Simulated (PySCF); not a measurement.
**Solver options tried on LiBe**

The same problem is solved with other solver options, one edit a run.

The runs use PySCF 2.14.0; each script names its method and basis.

3 further runs of the same task are left out: 3 that didn't finish.

### Step 1. The starting structure

LiBe: 2 atoms, charge 0, spin multiplicity 2.

Bond lengths: Li1–Be2 2.133 Å.

### Step 2. Base script

input.py

```python
from pyscf import gto, dft, tdscf

mol = gto.M(
    atom='Li 0 0 0; Be 0 0 2.133',
    basis='def2-svp',
    charge=0,
    spin=1,
    verbose=4,
)
mf = dft.UKS(mol, xc='pw6b95')
mf.kernel()
td = tdscf.TDDFT(mf)
td.nstates = 6
td.kernel()
td.analyze()
mf.dip_moment()
print('orbital energies (hartree):', [e[max(0, n-3):n+3].round(4) for e, n in zip(mf.mo_energy, mol.nelec)])
```

Command:

```
$ OMP_NUM_THREADS=1 python input.py
```

The log of this run is left out.

Base result: E(SCF) = -22.181128 Eh, 10 cycles, ⟨S²⟩ = 0.758, μ = 3.23 D, excitations 0.38, 0.38, 1.19, 2.55, 2.55 eV.

The bond length is a typed value, not an optimised one.

### Step 3. Point-group symmetry on

Run 1 changes point-group symmetry: off → on.

Edit input.py of step 2 so:

```diff
@@ -7,2 +7,3 @@
     spin=1,
+    symmetry=True,
     verbose=4,
```

Command:

```
$ OMP_NUM_THREADS=1 python input.py
```

The program printed:

```text
[lines on the frontier levels of each cycle are left out]
PySCF version 2.14.0

[INPUT] verbose = 4
[INPUT] num. atoms = 2
[INPUT] num. electrons = 7
[INPUT] charge = 0
[INPUT] spin (= nelec alpha-beta = 2S) = 1
[INPUT] symmetry True subgroup None
[INPUT] Mole.unit = angstrom
[INPUT] Symbol           X                Y                Z      unit          X                Y                Z       unit  Magmom
[INPUT]  1 Li     0.000000000000   0.000000000000   0.000000000000 AA    0.000000000000   0.000000000000   0.000000000000 Bohr   0.0
[INPUT]  2 Be     0.000000000000   0.000000000000   2.133000000000 AA    0.000000000000   0.000000000000   4.030785823697 Bohr   0.0

nuclear repulsion = 2.97708698126582
point group symmetry = Coov
symmetry origin: [0.         0.         2.30330618]
symmetry axis x: [1. 0. 0.]
symmetry axis y: [0. 1. 0.]
symmetry axis z: [0. 0. 1.]
num. orbitals of irrep A1 = 10
num. orbitals of irrep E1x = 4
num. orbitals of irrep E1y = 4
number of shells = 10
number of NR pGTOs = 35
number of NR cGTOs = 18
basis = def2-svp
ecp = {}

******** <class 'pyscf.dft.uks_symm.SymAdaptedUKS'> ********
method = SymAdaptedUKS
initial guess = minao
damping factor = 0
level_shift factor = 0
DIIS = <class 'pyscf.scf.diis.CDIIS'>
diis_start_cycle = 1
diis_space = 8
diis_damp = 0
SCF conv_tol = 1e-09
SCF conv_tol_grad = None
SCF max_cycles = 50
direct_scf = True
direct_scf_tol = 1e-13
number electrons alpha = 4  beta = 3
XC library pyscf.dft.libxc version 7.0.0
    S. Lehtola, C. Steigemann, M. J.T. Oliveira, and M. A.L. Marques.,  SoftwareX 7, 1–5 (2018)
XC functionals = pw6b95
    Y. Zhao and D. G. Truhlar.,  J. Phys. Chem. A 109, 5656 (2005)
radial grids:
    Treutler-Ahlrichs [JCP 102, 346 (1995); DOI:10.1063/1.469408] (M4) radial grids

becke partition: Becke, JCP 88, 2547 (1988); DOI:10.1063/1.454033
pruning grids: <function nwchem_prune>
grids dens level: 3
symmetrized grids: True
atomic radii adjust function: <function treutler_atomic_radii_adjust>
small_rho_cutoff = 0
Freeze 0 electrons in irreps []
    7 free electrons in irreps A1 E1x E1y
Set gradient conv threshold to 3.16228e-05
tot grids = 27448
init E= -22.2396351011759

cycle= 1 E= -22.1784220458754  delta_E= 0.0612  |g|= 0.0297  |ddm|= 0.988
cycle= 2 E= -22.1804414465842  delta_E= -0.00202  |g|= 0.00902  |ddm|= 0.232
cycle= 3 E= -22.180909593821  delta_E= -0.000468  |g|= 0.00744  |ddm|= 0.175
cycle= 4 E= -22.1810945035881  delta_E= -0.000185  |g|= 0.00187  |ddm|= 0.0404
cycle= 5 E= -22.1811274160318  delta_E= -3.29e-05  |g|= 0.000372  |ddm|= 0.0293
cycle= 6 E= -22.1811283363237  delta_E= -9.2e-07  |g|= 0.000119  |ddm|= 0.00484
cycle= 7 E= -22.1811284275253  delta_E= -9.12e-08  |g|= 5.36e-05  |ddm|= 0.00107
cycle= 8 E= -22.1811284377431  delta_E= -1.02e-08  |g|= 2.04e-05  |ddm|= 0.000375
cycle= 9 E= -22.1811284399509  delta_E= -2.21e-09  |g|= 1.9e-06  |ddm|= 0.000228
cycle= 10 E= -22.1811284399642  delta_E= -1.33e-11  |g|= 1.27e-07  |ddm|= 1.78e-05
Extra cycle  E= -22.1811284399643  delta_E= -4.97e-14  |g|= 4.64e-08  |ddm|= 1.04e-06
converged SCF energy = -22.1811284399643  <S^2> = 0.75753461  2S+1 = 2.0075205

******** <class 'pyscf.tdscf.uks.TDDFT'> for <class 'pyscf.dft.uks_symm.SymAdaptedUKS'> ********
nstates = 6
deg_eia_thresh = 1.000e-03
wfnsym = None
conv_tol = 1e-05
eigh lindep = 1e-12
eigh level_shift = 0
eigh max_cycle = 100

Excitation energies (eV)
[0.37507583 0.37507583 1.19227911 2.55131892 2.55131892 3.26034956]

** Excitation energies and oscillator strengths **
Excited State   1:  E1y      0.37508 eV   3305.58 nm  f=0.0005
       4a ->    6a      0.99744
Excited State   2:  E1x      0.37508 eV   3305.58 nm  f=0.0005
       4a ->    5a     -0.99744
Excited State   3:   A1      1.19228 eV   1039.89 nm  f=0.1352
       4a ->    7a      0.99070
       3b ->    4b     -0.16488
Excited State   4:  E1x      2.55132 eV    485.96 nm  f=0.0071
       3a ->    5a      0.55775
       4a ->    9a      0.38845
       3b ->    5b     -0.73488
Excited State   5:  E1y      2.55132 eV    485.96 nm  f=0.0071
       3a ->    6a     -0.55775
       4a ->   10a     -0.38845
       3b ->    6b      0.73488
Excited State   6:   A1      3.26035 eV    380.28 nm  f=0.0445
       3a ->    7a     -0.20698
       4a ->    7a     -0.12286
       4a ->    8a     -0.73207
       4a ->   11a     -0.10467
       3b ->    4b     -0.55826
       3b ->    7b      0.29167

** Transition electric dipole moments (AU) **
state          X           Y           Z        Dip. S.      Osc.
  1         0.0000      0.2272     -0.0000      0.0516      0.0005
  2        -0.2272     -0.0000     -0.0000      0.0516      0.0005
  3        -0.0000     -0.0000     -2.1516      4.6293      0.1352
  4         0.3366     -0.0000     -0.0000      0.1133      0.0071
  5        -0.0000     -0.3366     -0.0000      0.1133      0.0071
  6        -0.0000      0.0000      0.7461      0.5566      0.0445

** Transition velocity dipole moments (imaginary part, AU) **
state          X           Y           Z        Dip. S.      Osc.
  1        -0.0000     -0.0114      0.0000      0.0001      0.0063
  2         0.0114      0.0000     -0.0000      0.0001      0.0063
  3         0.0000      0.0000     -0.1036      0.0107      0.1634
  4         0.0249      0.0000      0.0000      0.0006      0.0044
  5        -0.0000     -0.0249     -0.0000      0.0006      0.0044
  6         0.0000      0.0000      0.1092      0.0119      0.0663

** Transition magnetic dipole moments (imaginary part, AU) **
state          X           Y           Z
  1        -0.9099     -0.0000     -0.0000
  2        -0.0000     -0.9099     -0.0000
  3        -0.0000      0.0000     -0.0000
  4        -0.0000     -0.1619     -0.0000
  5        -0.1619     -0.0000     -0.0000
  6        -0.0000      0.0000     -0.0000
Dipole moment(X, Y, Z, Debye):  0.00000,  0.00000, -3.22823
orbital energies (hartree): [array([-2.0555, -0.2462, -0.1252, -0.05  , -0.05  , -0.0467]), array([-4.1033, -2.0489, -0.2289, -0.047 , -0.0388, -0.0388])]
```

It took 7.1 s on 1 thread of Intel Xeon 6975P-C, shared host.

This run: E(SCF) = -22.181128 Eh (no change), 10 cycles, ⟨S²⟩ = 0.758, μ = 3.23 D, excitations 0.38, 0.38, 1.19, 2.55, 2.55 eV.

The absorption lines that the run found.

| excitation energy (eV) | relative intensity |
| --- | --- |
| 0.38 | 1 |
| 1.19 | 100 |
| 2.55 | 11 |
| 3.26 | 33 |

### Step 4. Convergence threshold 0.001 hartree

Run 2 changes convergence threshold: default → 0.001 hartree.

Edit input.py of step 2 so:

```diff
@@ -10,2 +10,3 @@
 mf = dft.UKS(mol, xc='pw6b95')
+mf.conv_tol = 0.001
 mf.kernel()
```

Command:

```
$ OMP_NUM_THREADS=1 python input.py
```

The program printed:

```text
[... 7 set-up lines left out, the same as in an earlier log ...]
[INPUT] symmetry False subgroup None
[... 12 set-up lines left out, the same as in an earlier log ...]
******** <class 'pyscf.dft.uks.UKS'> ********
method = UKS
[... 7 set-up lines left out, the same as in an earlier log ...]
SCF conv_tol = 0.001
[... 15 set-up lines left out, the same as in an earlier log ...]
symmetrized grids: False
[... 2 set-up lines left out, the same as in an earlier log ...]
Set gradient conv threshold to 0.0316228
[... 1 set-up line left out, the same as in an earlier log ...]
init E= -22.2396351011759
[... the frontier-level lines of each cycle are left out ...]

cycle= 1 E= -22.1784220458754  delta_E= 0.0612  |g|= 0.0297  |ddm|= 0.988
cycle= 2 E= -22.1804414465842  delta_E= -0.00202  |g|= 0.00902  |ddm|= 0.232
cycle= 3 E= -22.1809095938211  delta_E= -0.000468  |g|= 0.00744  |ddm|= 0.175
Extra cycle  E= -22.1810569946459  delta_E= -0.000147  |g|= 0.00328  |ddm|= 0.0481
converged SCF energy = -22.1810569946459  <S^2> = 0.75627891  2S+1 = 2.0062691

******** <class 'pyscf.tdscf.uks.TDDFT'> for <class 'pyscf.dft.uks.UKS'> ********
nstates = 6
deg_eia_thresh = 1.000e-03
wfnsym = None
conv_tol = 1e-05
eigh lindep = 1e-12
eigh level_shift = 0
eigh max_cycle = 100

Excitation energies (eV)
[0.36982066 0.36982066 1.16782758 2.54153465 2.54153465 3.22388728]

** Excitation energies and oscillator strengths **
Excited State   1:      0.36982 eV   3352.55 nm  f=0.0005
       4a ->    5a     -0.99755
Excited State   2:      0.36982 eV   3352.55 nm  f=0.0005
       4a ->    6a     -0.99755
Excited State   3:      1.16783 eV   1061.67 nm  f=0.1359
       4a ->    7a     -0.99265
       3b ->    4b     -0.16685
Excited State   4:      2.54153 eV    487.83 nm  f=0.0079
       3a ->    6a     -0.54699
       4a ->    9a     -0.37964
       4a ->   10a      0.14224
       3b ->    5b      0.51567
       3b ->    6b     -0.52208
Excited State   5:      2.54153 eV    487.83 nm  f=0.0079
       3a ->    5a     -0.54699
       4a ->    9a     -0.14224
       4a ->   10a     -0.37964
       3b ->    5b      0.52208
       3b ->    6b      0.51567
Excited State   6:      3.22389 eV    384.58 nm  f=0.0410
       3a ->    7a      0.24531
       4a ->    7a      0.11812
       4a ->    8a      0.73506
       4a ->   11a      0.10381
       3b ->    4b     -0.53997
       3b ->    7b     -0.29123

** Transition electric dipole moments (AU) **
state          X           Y           Z        Dip. S.      Osc.
  1        -0.0540     -0.2337     -0.0000      0.0575      0.0005
  2        -0.2337      0.0540      0.0000      0.0575      0.0005
  3         0.0000      0.0000      2.1797      4.7511      0.1359
  4        -0.3476      0.0803     -0.0000      0.1273      0.0079
  5        -0.0803     -0.3476     -0.0000      0.1273      0.0079
  6         0.0000      0.0000     -0.7204      0.5189      0.0410

** Transition velocity dipole moments (imaginary part, AU) **
state          X           Y           Z        Dip. S.      Osc.
  1         0.0028      0.0119     -0.0000      0.0001      0.0073
  2         0.0119     -0.0028      0.0000      0.0001      0.0073
  3        -0.0000      0.0000      0.1037      0.0108      0.1672
  4        -0.0252      0.0058     -0.0000      0.0007      0.0048
  5        -0.0058     -0.0252     -0.0000      0.0007      0.0048
  6         0.0000      0.0000     -0.1057      0.0112      0.0628

** Transition magnetic dipole moments (imaginary part, AU) **
state          X           Y           Z
  1         0.8845     -0.2042     -0.0000
  2        -0.2042     -0.8845     -0.0000
  3         0.0000      0.0000     -0.0000
  4         0.0306      0.1324     -0.0000
  5        -0.1324      0.0306      0.0000
  6         0.0000     -0.0000      0.0000
Dipole moment(X, Y, Z, Debye): -0.00000, -0.00000, -2.91426
orbital energies (hartree): [array([-2.0587, -0.2461, -0.1238, -0.0497, -0.0497, -0.0475]), array([-4.0982, -2.0517, -0.2285, -0.0444, -0.0387, -0.0387])]
```

Run time: 5.1 s. Hardware: 1 thread of Intel Xeon 6975P-C, shared host.

The convergence threshold (0.001 hartree) was meant as a poor choice; here it moves the energy by under 1 mEh. Result: E(SCF) = -22.181057 Eh, 3 cycles, ⟨S²⟩ = 0.756, μ = 2.91 D, excitations 0.37, 0.37, 1.17, 2.54, 2.54 eV.

Spectrum from the printed roots.

excitation energy (eV) (relative intensity): 0.37 (1), 1.17 (100), 2.54 (12), 3.22 (30)

(Continued in part 2 of 2.)
